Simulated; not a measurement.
# Mo2C: a trial structure relaxed, part 4 of 4

Aim: relax a trial structure of Mo2C and see where it ends.

DFT PBE, scalar-relativistic, plane waves, PAW. Earlier steps stand in the parts before.

## Step 5: Full relaxation

The end of the coarse run is made exact in the group found at a tolerance of 0.06 Å and reduced to its primitive cell.

File input.yaml:

```yaml
crystal:
  lattice:
    - [4.7543173393, 0.0, 0.0]
    - [0.0, 6.0561203089, 0.0]
    - [0.0, 0.0, 5.2185179055]
  atoms:
    - { symbol: Mo, position: [0.2473431402, 0.1234823321, 0.07965768] }
    - { symbol: Mo, position: [0.2526568598, 0.3765176679, 0.57965768] }
    - { symbol: Mo, position: [0.7473431402, 0.3765176679, 0.92034232] }
    - { symbol: Mo, position: [0.7526568598, 0.1234823321, 0.42034232] }
    - { symbol: Mo, position: [0.7526568598, 0.8765176679, 0.92034232] }
    - { symbol: Mo, position: [0.7473431402, 0.6234823321, 0.42034232] }
    - { symbol: Mo, position: [0.2526568598, 0.6234823321, 0.07965768] }
    - { symbol: Mo, position: [0.2473431402, 0.8765176679, 0.57965768] }
    - { symbol: C, position: [0.0, 0.3776218291, 0.25] }
    - { symbol: C, position: [0.5, 0.1223781709, 0.75] }
    - { symbol: C, position: [0.0, 0.6223781709, 0.75] }
    - { symbol: C, position: [0.5, 0.8776218291, 0.25] }
basis:
  ecutwfc: 420
kpoints:
  mp_grid: { grid: [8, 6, 8] }
hamiltonian:
  xc: pbe
scf:
  occupations: { method: gaussian, width: 0.1 }
output:
  forces: true
  stress: true
  eigenvalues: true
relax:
  adjacent_minimum: "off"
  f_tol: 0.01
  max_steps: 80
  cell: { stress_tol: 0.05 }
```

Started as:

```sh
$ dft run input.yaml --threads 1 --pin off --max-ram 2560MiB --backend cpu --events-out ev --progress --plain --runs-dir out
```

Output:

```text
Warning: RAYON_NUM_THREADS=1 ignored (pool sized by the plan → 1); use --threads N
Engine: dft, x86_64-unknown-linux-gnu
Pseudopotentials: kind: paw
Pseudopotential: Mo, paw, valence charge 14, recommended cutoff 420 eV (normal), Mo.paw
Pseudopotential: C, paw, valence charge 4, recommended cutoff 420 eV (normal), C.paw
Functional definition: PBE
  parameter kappa = 0.804
  parameter beta = 0.06672455060314922
  exchange = pbe_x(kappa = kappa, mu = beta*pi^2/3)
  correlation = pbe_c(beta = beta)
Crystal: 12 atoms, lattice volume = 150.255 Å³
Basis set: ecut = 420 eV, 2947 PW (Γ), exchange–correlation on 64×90×72 points (8 copies of the dense FFT grid, shifted against one another)
Bands: 77, of which v1, the nominal top of the filled ones, is band 64 counted from 1 (63 counted from 0)
Symmetry: 8 space group operations
Space group: Pbcn (ITA 60), of the structure as read, at distance tolerance 5.3e-5 Å
k-points: 100 of 384
Non-local potential: Mo, projectors of the file, l = 0: 3, l = 1: 2, l = 2: 2, l = 3: 1
Non-local potential: C, projectors of the file, l = 0: 2, l = 1: 2, l = 2: 1
PAW form: soft (Blöchl's): semilocal exchange-correlation on the pseudo side does not see the compensation charge
PAW one-centre angular grid: Mo, 590 points (default); XC on 64 Gauss nodes
PAW one-centre angular grid: C, 110 points (default); XC on 64 Gauss nodes
Initial density: superposition of atomic densities (neutral atoms: chi_scale 0, normalization atom), corrected by the library's trained network
Initial wavefunctions: pseudopotential atomic-orbital guess
Functional: x = pbe(κ = 0.804, μ = 0.2195149727645171), c = pbe(β = 0.06672455060314922)
SCF iter   1: F=—  HF=-40653.655409 eV  |F-HF|=—  |Δ(HF+E_count)|=         —  Δρ=5.32e-3  dr2=1.90e-2  ethr=1.77e-3  ⟨swp⟩=5.8  Hψ=26708  notcnv=0
preconditioner: auto → Kerker (q_TF=auto, 2.656 Å⁻¹)  [metal: Δε(μ)=0.008 eV  Ē_g=5.980 eV  σ=0.100 eV  W_gap=0.05  n_scr=44 (ndim 8)  ℏωp=24.2 eV  f_vac=0.000  D(μ)=6.40/eV (n_scr^D=56)]
SCF iter   2: F=—  HF=-40653.657158 eV  |F-HF|=—  |Δ(HF+E_count)|=   1.75e-3  Δρ=2.90e-3  dr2=5.39e-3  ethr=1.49e-5  ⟨swp⟩=2.3  Hψ=13199  notcnv=0
SCF iter   3: F=—  HF=-40653.658441 eV  |F-HF|=—  |Δ(HF+E_count)|=   1.28e-3  Δρ=3.81e-4  dr2=1.22e-4  ethr=4.21e-6  ⟨swp⟩=2.1  Hψ=10271  notcnv=0
SCF iter   4: F=—  HF=-40653.658461 eV  |F-HF|=—  |Δ(HF+E_count)|=   1.95e-5  Δρ=5.90e-5  dr2=3.18e-6  ethr=9.50e-8  ⟨swp⟩=2.0  Hψ=9962  notcnv=0
SCF iter   5: F=—  HF=-40653.658690 eV  |F-HF|=—  |Δ(HF+E_count)|=   2.29e-4  Δρ=1.36e-5  dr2=1.59e-7  ethr=2.49e-9  ⟨swp⟩=2.3  Hψ=11247  notcnv=0
SCF iter   6: F=-40653.658690 eV  HF=-40653.658690 eV  |F-HF|=4.37e-10  |Δ(HF+E_count)|=   3.72e-8  Δρ=1.85e-6  dr2=4.01e-9  ethr=7.81e-11  ⟨swp⟩=8.4  Hψ=27030  notcnv=0
SCF 1 converged in 6 iterations: F = -40653.658690 eV  dr2 = 4.01e-9
relax step   1: F+E_penalty+E_count = -40653.65869012 eV  Δ(F+E_penalty+E_count) = +0.000e0 eV  max|allowed force component| = 4.654e-2 eV/Å  Δτ_max = 0.0000 Å  P = -0.106 GPa  Ω = 150.255 Å³  (6 SCF iters, dr2 threshold 1.00e-7 eV, accepted)
Crystal: 12 atoms, lattice volume = 149.967 Å³
Basis set: ecut = 420 eV, 2943 PW (Γ), exchange–correlation on 64×90×72 points (8 copies of the dense FFT grid, shifted against one another)
Initial density: handed on by an earlier stage of this run
Initial wavefunctions: those handed on with the density
iter 1 solved again at ethr=1.45e-6 eV; its pass at ethr=3.10e-3 eV (dr2=1.86e-3 eV) is discarded
SCF iter   1: F=—  HF=-40653.660877 eV  |F-HF|=—  |Δ(HF+E_count)|=         —  Δρ=1.42e-3  dr2=1.88e-3  ethr=1.45e-6  ⟨swp⟩=3.0  Hψ=33857  notcnv=0
preconditioner: auto → Kerker (q_TF=auto, 2.657 Å⁻¹)  [metal: Δε(μ)=0.018 eV  Ē_g=5.999 eV  σ=0.100 eV  W_gap=0.10  n_scr=44 (ndim 8)  ℏωp=24.3 eV  f_vac=0.000  D(μ)=6.53/eV (n_scr^D=56)]
SCF iter   2: F=—  HF=-40653.660672 eV  |F-HF|=—  |Δ(HF+E_count)|=   2.05e-4  Δρ=8.62e-4  dr2=7.05e-4  ethr=1.45e-6  ⟨swp⟩=1.0  Hψ=7700  notcnv=0
SCF iter   3: F=—  HF=-40653.660576 eV  |F-HF|=—  |Δ(HF+E_count)|=   9.67e-5  Δρ=1.01e-4  dr2=1.79e-5  ethr=5.51e-7  ⟨swp⟩=2.4  Hψ=13100  notcnv=0
SCF iter   4: F=—  HF=-40653.660783 eV  |F-HF|=—  |Δ(HF+E_count)|=   2.07e-4  Δρ=2.57e-5  dr2=9.50e-7  ethr=1.40e-8  ⟨swp⟩=2.0  Hψ=10490  notcnv=0
iter 5 did not close the SCF: its close was put off for the readings that it lacked (scf_convergence_deferred on its scf_iter line)
SCF iter   5: F=-40653.660782 eV  HF=-40653.660782 eV  |F-HF|=7.84e-9  |Δ(HF+E_count)|=   1.99e-7  Δρ=4.14e-6  dr2=2.22e-8  ethr=7.42e-10  ⟨swp⟩=2.0  Hψ=10897  notcnv=0
SCF iter   6: F=-40653.660782 eV  HF=-40653.660782 eV  |F-HF|=3.71e-10  |Δ(HF+E_count)|=   1.88e-9  Δρ=1.06e-6  dr2=1.36e-9  ethr=1.74e-11  ⟨swp⟩=1.3  Hψ=19760  notcnv=0
SCF 2 converged in 6 iterations: F = -40653.660782 eV  dr2 = 1.36e-9
relax step   2: F+E_penalty+E_count = -40653.66078246 eV  Δ(F+E_penalty+E_count) = -2.092e-3 eV  max|allowed force component| = 1.008e-2 eV/Å  Δτ_max = 0.0092 Å  P = +0.354 GPa  Ω = 149.967 Å³  energy of the carried Pulay correction = +3.191e-4 eV  (6 SCF iters, dr2 threshold 4.50e-7 eV, accepted)
Crystal: 12 atoms, lattice volume = 150.155 Å³
iter 1 solved again at ethr=1.24e-7 eV; its pass at ethr=3.10e-3 eV (dr2=1.59e-4 eV) is discarded
SCF iter   1: F=—  HF=-40653.661164 eV  |F-HF|=—  |Δ(HF+E_count)|=         —  Δρ=3.66e-4  dr2=1.56e-4  ethr=1.24e-7  ⟨swp⟩=3.0  Hψ=36699  notcnv=0
preconditioner: auto → Kerker (q_TF=auto, 2.657 Å⁻¹)  [metal: Δε(μ)=0.021 eV  Ē_g=5.991 eV  σ=0.100 eV  W_gap=0.12  n_scr=44 (ndim 8)  ℏωp=24.2 eV  f_vac=0.000  D(μ)=6.49/eV (n_scr^D=56)]
SCF iter   2: F=—  HF=-40653.661349 eV  |F-HF|=—  |Δ(HF+E_count)|=   1.85e-4  Δρ=1.95e-4  dr2=3.85e-5  ethr=1.22e-7  ⟨swp⟩=2.0  Hψ=9176  notcnv=0
SCF iter   3: F=—  HF=-40653.661342 eV  |F-HF|=—  |Δ(HF+E_count)|=   6.95e-6  Δρ=3.44e-5  dr2=1.25e-6  ethr=3.00e-8  ⟨swp⟩=2.0  Hψ=9704  notcnv=0
iter 4 did not close the SCF: its close was put off for the readings that it lacked (scf_convergence_deferred on its scf_iter line)
SCF iter   4: F=-40653.661342 eV  HF=-40653.661342 eV  |F-HF|=2.97e-9  |Δ(HF+E_count)|=   6.76e-8  Δρ=6.00e-6  dr2=3.55e-8  ethr=9.76e-10  ⟨swp⟩=2.7  Hψ=12387  notcnv=0
iter 5 did not close the SCF: its close was put off for the readings that it lacked (scf_convergence_deferred on its scf_iter line)
SCF iter   5: F=-40653.661342 eV  HF=-40653.661342 eV  |F-HF|=1.02e-10  |Δ(HF+E_count)|=   1.00e-9  Δρ=1.00e-6  dr2=1.04e-9  ethr=2.77e-11  ⟨swp⟩=2.2  Hψ=11326  notcnv=0
SCF iter   6: F=-40653.661342 eV  HF=-40653.661342 eV  |F-HF|=7.28e-12  |Δ(HF+E_count)|=  2.18e-11  Δρ=1.55e-7  dr2=2.56e-11  ethr=1.00e-12  ⟨swp⟩=1.0  Hψ=20066  notcnv=0
SCF 3 converged in 6 iterations: F = -40653.661342 eV  dr2 = 2.56e-11
relax step   3: F+E_penalty+E_count = -40653.66134198 eV  Δ(F+E_penalty+E_count) = -5.595e-4 eV  max|allowed force component| = 9.928e-3 eV/Å  Δτ_max = 0.0008 Å  P = -0.020 GPa  Ω = 150.155 Å³  energy of the carried Pulay correction = +1.108e-4 eV  (6 SCF iters, dr2 threshold 1.20e-6 eV, accepted)
Initial wavefunctions: pseudopotential atomic-orbital guess (no wavefunctions were taken with the density)
iter 1 solved again at ethr=1.81e-8 eV; its pass at ethr=3.10e-3 eV (dr2=2.31e-5 eV) is discarded
SCF iter   1: F=—  HF=-40653.661014 eV  |F-HF|=—  |Δ(HF+E_count)|=         —  Δρ=6.62e-6  dr2=7.89e-9  ethr=1.81e-8  ⟨swp⟩=3.9  Hψ=50027  notcnv=0
preconditioner: auto → Kerker (q_TF=auto, 2.657 Å⁻¹)  [metal: Δε(μ)=0.021 eV  Ē_g=5.992 eV  σ=0.100 eV  W_gap=0.12  n_scr=44 (ndim 8)  ℏωp=24.2 eV  f_vac=0.000  D(μ)=6.50/eV (n_scr^D=56)]
SCF iter   2: F=—  HF=-40653.661224 eV  |F-HF|=—  |Δ(HF+E_count)|=   2.11e-4  Δρ=3.49e-6  dr2=2.25e-9  ethr=6.16e-12  ⟨swp⟩=2.9  Hψ=15701  notcnv=0
SCF iter   3: F=—  HF=-40653.661224 eV  |F-HF|=—  |Δ(HF+E_count)|=   6.33e-9  Δρ=4.60e-7  dr2=1.55e-10  ethr=1.75e-12  ⟨swp⟩=2.0  Hψ=11211  notcnv=0
iter 4 did not close the SCF: its close was put off for the readings that it lacked (scf_convergence_deferred on its scf_iter line)
SCF iter   4: F=-40653.661224 eV  HF=-40653.661224 eV  |F-HF|=0.00e0  |Δ(HF+E_count)|=  2.18e-11  Δρ=1.73e-7  dr2=1.50e-11  ethr=1.00e-12  ⟨swp⟩=1.0  Hψ=7700  notcnv=0
iter 5 did not close the SCF: its close was put off for the readings that it lacked (scf_convergence_deferred on its scf_iter line)
SCF iter   5: F=-40653.661224 eV  HF=-40653.661224 eV  |F-HF|=2.18e-11  |Δ(HF+E_count)|=  1.46e-11  Δρ=4.70e-8  dr2=1.61e-12  ethr=1.00e-12  ⟨swp⟩=1.0  Hψ=7700  notcnv=0
iter 6 did not close the SCF: its close was put off for the readings that it lacked (scf_convergence_deferred on its scf_iter line)
SCF iter   6: F=-40653.661224 eV  HF=-40653.661224 eV  |F-HF|=1.46e-11  |Δ(HF+E_count)|=  7.28e-12  Δρ=7.37e-9  dr2=4.83e-14  ethr=1.00e-12  ⟨swp⟩=1.0  Hψ=7700  notcnv=0
iter 7 did not close the SCF: its close was put off for the readings that it lacked (scf_convergence_deferred on its scf_iter line)
SCF iter   7: F=-40653.661224 eV  HF=-40653.661224 eV  |F-HF|=1.46e-11  |Δ(HF+E_count)|=  7.28e-12  Δρ=3.94e-9  dr2=2.25e-14  ethr=1.00e-12  ⟨swp⟩=1.0  Hψ=7700  notcnv=0
SCF iter   8: F=-40653.661224 eV  HF=-40653.661224 eV  |F-HF|=7.28e-12  |Δ(HF+E_count)|=    0.00e0  Δρ=6.46e-10  dr2=4.24e-16  ethr=1.00e-12  ⟨swp⟩=1.4  Hψ=15877  notcnv=0
SCF 4 converged in 8 iterations: F = -40653.661224 eV  dr2 = 4.24e-16
relax step   4: F+E_penalty+E_count = -40653.66122447 eV  Δ(F+E_penalty+E_count) = +1.175e-4 eV  max|allowed force component| = 9.932e-3 eV/Å  Δτ_max = 0.0000 Å  P = -0.021 GPa  Ω = 150.155 Å³  stress off target by 3.20e-2 GPa  SCF on the basis re-selected at this cell (its energy is not comparable with the rows above)  (8 SCF iters)
basis re-selected at this cell: Δ(F+E_penalty+E_count) = +1.175e-4 eV, ΔP = -0.001 GPa vs the last step (what re-selecting the basis moved, of the pressure what is left beyond the Pulay correction that the steps carried, after the strain that the cell walked since its last selection, with what the two solves' SCF thresholds leave and, on support functions, any second-order correction that the steps lacked; it is no measure of the basis error at this ecutwfc). This SCF's stress stands 3.20e-2 GPa from its target on what of the cell is left free (relax.cell.stress_tol is 5.00e-2 GPa) and its largest allowed force component is 9.93e-3 eV/Å (relax.f_tol is 1.00e-2 eV/Å): within both
SCF converged after 8 iterations
Free energy (F): -40653.661224 eV
Harris-Foulkes:  -40653.661224 eV  (|F-HF|=7.28e-12)
Internal energy: -40653.628749 eV  (E = F + TS)
E sigma→0 (E₀):  -40653.644987 eV
Entropy (-TS):   -0.032475 eV (-2.706 meV/atom)
Fermi energy:    19.687166 eV
--- Per-component energies (eV) ---
  E_band       = -459.895250
  E_kinetic    = 3886.524602
  E_local      = -6890.119311  (includes V_loc(G=0)·N_el)
  E_nonlocal   = 1243.100826
  E_hartree    = 2274.415645
  E_xc         = -1663.877037
  E_vxc        = -2075.586424  (∫ρ·V_xc dr)
  E_paw        = -26003.235439  (= ΣΔE_a)
  E_vpaw       = -1172.646490  (= ΣTr[D̂ρ^β])
  E_aug_tail   = 0.000257  (compensation charges beyond the density's cutoff)
  E_ewald      = -13500.438292
  E_smearing   = -0.032475  (= −TS)
  E_closure    = 0.000000  (closes the sum)
  Σ components = -40653.661224   (vs F -40653.661224, Δ=0.00e0)
--- Forces (eV/Å), atoms counted from 1 ---
  atom   1  Mo    -0.00993185     0.00707164     0.00892648
  atom   2  Mo     0.00993185    -0.00707164     0.00892648
  atom   3  Mo    -0.00993185    -0.00707164    -0.00892648
  atom   4  Mo     0.00993185     0.00707164    -0.00892648
  atom   5  Mo     0.00993185    -0.00707164    -0.00892648
  atom   6  Mo    -0.00993185     0.00707164    -0.00892648
  atom   7  Mo     0.00993185     0.00707164     0.00892648
  atom   8  Mo    -0.00993185    -0.00707164     0.00892648
  atom   9  C     -0.00000000    -0.00423011     0.00000000
  atom  10  C     -0.00000000     0.00423011     0.00000000
  atom  11  C      0.00000000     0.00423011    -0.00000000
  atom  12  C      0.00000000    -0.00423011    -0.00000000
  max |Σ_I F_I| component: 3.47e-18 eV/Å
--- Stress (GPa, compression-positive) ---
       -0.009251       0.000000       0.000000
        0.000000      -0.032030      -0.000000
        0.000000      -0.000000      -0.020481
  P = ⅓ Tr σ = -0.0206 GPa (-0.206 kbar)
--- Band table (eV; the first three rows and the last of 100) ---
  k-point 0: bands = ["-41.7742", "-41.6589", "-41.6568", "-41.6472", "-41.6282", "-41.6091", "-41.6070", "-41.6007", "-16.4492", "-16.2546", "-16.1011", "-16.0974", "-16.0427", "-16.0249", "-15.9826", "-15.9187", "-15.8986", "-15.8613", "-15.7948", "-15.7928", "-15.7140", "-15.7055", "-15.7000", "-15.6971", "-15.6968", "-15.5470", "-15.5011", "-15.4991", "-15.4663", "-15.3702", "-15.3643", "-15.3147", "6.3839", "7.9378", "7.9840", "8.6891", "12.4100", "12.5424", "13.1725", "13.8769", "14.0037", "14.2358", "14.2373", "14.8180", "15.0603", "15.2552", "15.3028", "15.3670", "15.7103", "15.8770", "16.1135", "16.6822", "16.8820", "16.9154", "17.0991", "17.1508", "18.0803", "18.2294", "18.4039", "18.4224", "18.5962", "18.5972", "18.9218", "19.0642", "19.0784", "20.2214", "20.5286", "20.5687", "20.6878", "20.8465", "21.2734", "21.8082", "22.0088", "22.0421", "22.3755", "22.6116", "22.8067"]
  k-point 1: bands = ["-41.7703", "-41.6626", "-41.6585", "-41.6476", "-41.6266", "-41.6090", "-41.6071", "-41.6005", "-16.4416", "-16.2326", "-16.1638", "-16.0508", "-16.0238", "-16.0222", "-16.0067", "-15.9230", "-15.9074", "-15.8996", "-15.7992", "-15.7619", "-15.7186", "-15.7127", "-15.6886", "-15.6846", "-15.6633", "-15.5670", "-15.5132", "-15.4816", "-15.4750", "-15.3704", "-15.3702", "-15.3175", "6.4501", "7.9317", "7.9670", "8.6620", "12.4394", "12.6321", "13.0900", "13.5387", "13.8813", "14.2435", "14.5642", "14.9056", "15.0357", "15.2493", "15.3422", "15.3664", "15.6587", "15.8200", "15.9916", "16.6094", "16.8879", "16.8907", "17.2435", "17.2647", "17.8658", "18.2500", "18.4432", "18.4647", "18.5080", "18.5521", "18.6920", "19.1353", "19.5175", "20.4289", "20.5967", "20.6731", "20.8500", "20.8544", "21.0107", "21.8032", "21.8379", "21.9933", "22.2814", "22.3348", "22.6362"]
  k-point 2: bands = ["-41.7590", "-41.6777", "-41.6572", "-41.6489", "-41.6223", "-41.6088", "-41.6073", "-41.6012", "-16.4199", "-16.2305", "-16.1715", "-16.0405", "-16.0329", "-16.0156", "-15.9717", "-15.9661", "-15.9610", "-15.8991", "-15.7753", "-15.7458", "-15.7429", "-15.7085", "-15.6791", "-15.6438", "-15.6127", "-15.6098", "-15.5519", "-15.4979", "-15.4422", "-15.3799", "-15.3714", "-15.3263", "6.6374", "7.7775", "8.0503", "8.5839", "12.5285", "12.8604", "12.9035", "13.1308", "13.6624", "14.2428", "14.9311", "15.0090", "15.0210", "15.2198", "15.4115", "15.4470", "15.5260", "15.6884", "15.8889", "16.3873", "16.6222", "17.2218", "17.2595", "17.5030", "17.5096", "17.8671", "18.1390", "18.4555", "18.6301", "18.8330", "18.9734", "19.4607", "19.9672", "20.2981", "20.7265", "20.8157", "20.9926", "21.0509", "21.2557", "21.3384", "21.8055", "21.8196", "21.9461", "22.2507", "22.6795"]
  k-point 99: bands = ["-41.6505", "-41.6505", "-41.6505", "-41.6505", "-41.6455", "-41.6455", "-41.6455", "-41.6455", "-16.2322", "-16.2322", "-16.2322", "-16.2322", "-15.9972", "-15.9972", "-15.9972", "-15.9972", "-15.7923", "-15.7923", "-15.7923", "-15.7923", "-15.6577", "-15.6577", "-15.6577", "-15.6577", "-15.6048", "-15.6048", "-15.6048", "-15.6048", "-15.4193", "-15.4193", "-15.4193", "-15.4193", "7.7515", "7.7515", "7.7515", "7.7515", "13.4027", "13.4027", "13.4027", "13.4027", "14.2576", "14.2576", "14.2576", "14.2576", "15.1291", "15.1291", "15.1291", "15.1291", "16.5161", "16.5161", "16.5161", "16.5161", "16.8410", "16.8410", "16.8410", "16.8410", "18.0981", "18.0981", "18.0981", "18.0981", "18.8301", "18.8301", "18.8301", "18.8301", "19.0470", "19.0470", "19.0470", "19.0470", "21.3844", "21.3844", "21.3844", "21.3844", "21.6516", "21.6516", "21.6516", "21.6516", "21.8974"]
--- Relaxed structure (3 steps of the walk, 3 accepted, 1 SCFs on fresh bases) ---
  F+E_penalty+E_count = -40653.66122447 eV   max|allowed force component| = 9.932e-3 eV/Å   (the final SCF, on the basis selected at the relaxed cell)
  cell:  # Å, volume = 150.1551 Å³
    - [4.745697093637076, -4.090555786488808e-34, -2.7557428456345654e-33]
    - [-5.2106109469105635e-34, 6.058697712724324, -6.5818243539922905e-34]
    - [-3.0248072134399987e-33, -5.6715135251999975e-34, 5.222286324992476]
  atoms:
    - { symbol: Mo, position: [0.2463207135637207, 0.12232699320621102, 0.07955080123755325] }
    - { symbol: Mo, position: [0.2536792864362794, 0.37767300679378907, 0.5795508012375533] }
    - { symbol: Mo, position: [0.7463207135637208, 0.37767300679378907, 0.9204491987624469] }
    - { symbol: Mo, position: [0.7536792864362796, 0.12232699320621102, 0.4204491987624468] }
    - { symbol: Mo, position: [0.7536792864362796, 0.8776730067937891, 0.9204491987624469] }
    - { symbol: Mo, position: [0.7463207135637208, 0.6223269932062111, 0.4204491987624468] }
    - { symbol: Mo, position: [0.2536792864362794, 0.6223269932062111, 0.07955080123755325] }
    - { symbol: Mo, position: [0.2463207135637207, 0.8776730067937891, 0.5795508012375533] }
    - { symbol: C, position: [-3.420687225240428e-20, 0.37690855407466534, 0.25] }
    - { symbol: C, position: [0.5000000000000001, 0.12309144592533473, 0.75] }
    - { symbol: C, position: [-3.420687225240428e-20, 0.6230914459253348, 0.75] }
    - { symbol: C, position: [0.5000000000000001, 0.8769085540746653, 0.25] }
```

Wall time 4.8 min (1 thread of Intel Xeon Platinum 8259CL at 2.50GHz (Skylake/Cascade Lake), shared host); peak memory 1 GiB.

The steps of the relaxation:

| step | E - E(step 1) (eV/cell) | largest force component (eV/Å) | pressure (GPa) | volume (Å³) |
| --- | --- | --- | --- | --- |
| 1 | 0.0000 | 0.0465 | -0.11 | 150.26 |
| 2 | -0.0021 | 0.0101 | 0.35 | 149.97 |
| 3 | -0.0027 | 0.0099 | -0.02 | 150.16 |
| 4 | -0.0025 | 0.0099 | -0.02 | 150.16 |

Step 1 is the start. Step 4 repeats the geometry before it on a plane-wave basis chosen anew for that cell, so its energy need not be comparable with the rows above.

|  | before | after | change |
| --- | --- | --- | --- |
| a (Å) | 4.754 | 4.746 | -0.2 % |
| b (Å) | 6.056 | 6.059 | 0.0 % |
| c (Å) | 5.219 | 5.222 | +0.1 % |
| volume (Å³/atom) | 12.52 | 12.51 | -0.1 % |
| shortest distance (Å) | 2.098 | 2.100 | +0.1 % |
| space group (0.01 Å) | Pbcn | Pbcn | same |

Forces and stress were held to the start's 8 operations: a distortion of lower symmetry was not tested.

## Step 6: Summary of results

This closing draws on all 4 parts. Changes of volume or cell count from the first structure of part 1.

| quantity | value |
| --- | --- |
| symmetry at the end (tolerance 0.05 Å) | space group Pbcn (No. 60) |
| conventional cell | a = 4.746 Å, b = 6.059 Å, c = 5.222 Å, α = 90.00°, β = 90.00°, γ = 90.00° |
| volume | 12.51 Å³/atom |
| energy over the elements | -0.14 eV/atom |
| gap on the mesh | none (metal) |

In words: The space group Pbcn (No. 60) is kept, and the volume per atom grows by 1.0 % from the first guess. A negative formation energy is needed for stability but isn't enough; other structures and compounds were not set against it here. No finished test with a distortion of lower symmetry is shown, so the end may be a saddle point. Other magnetic orders were not searched.
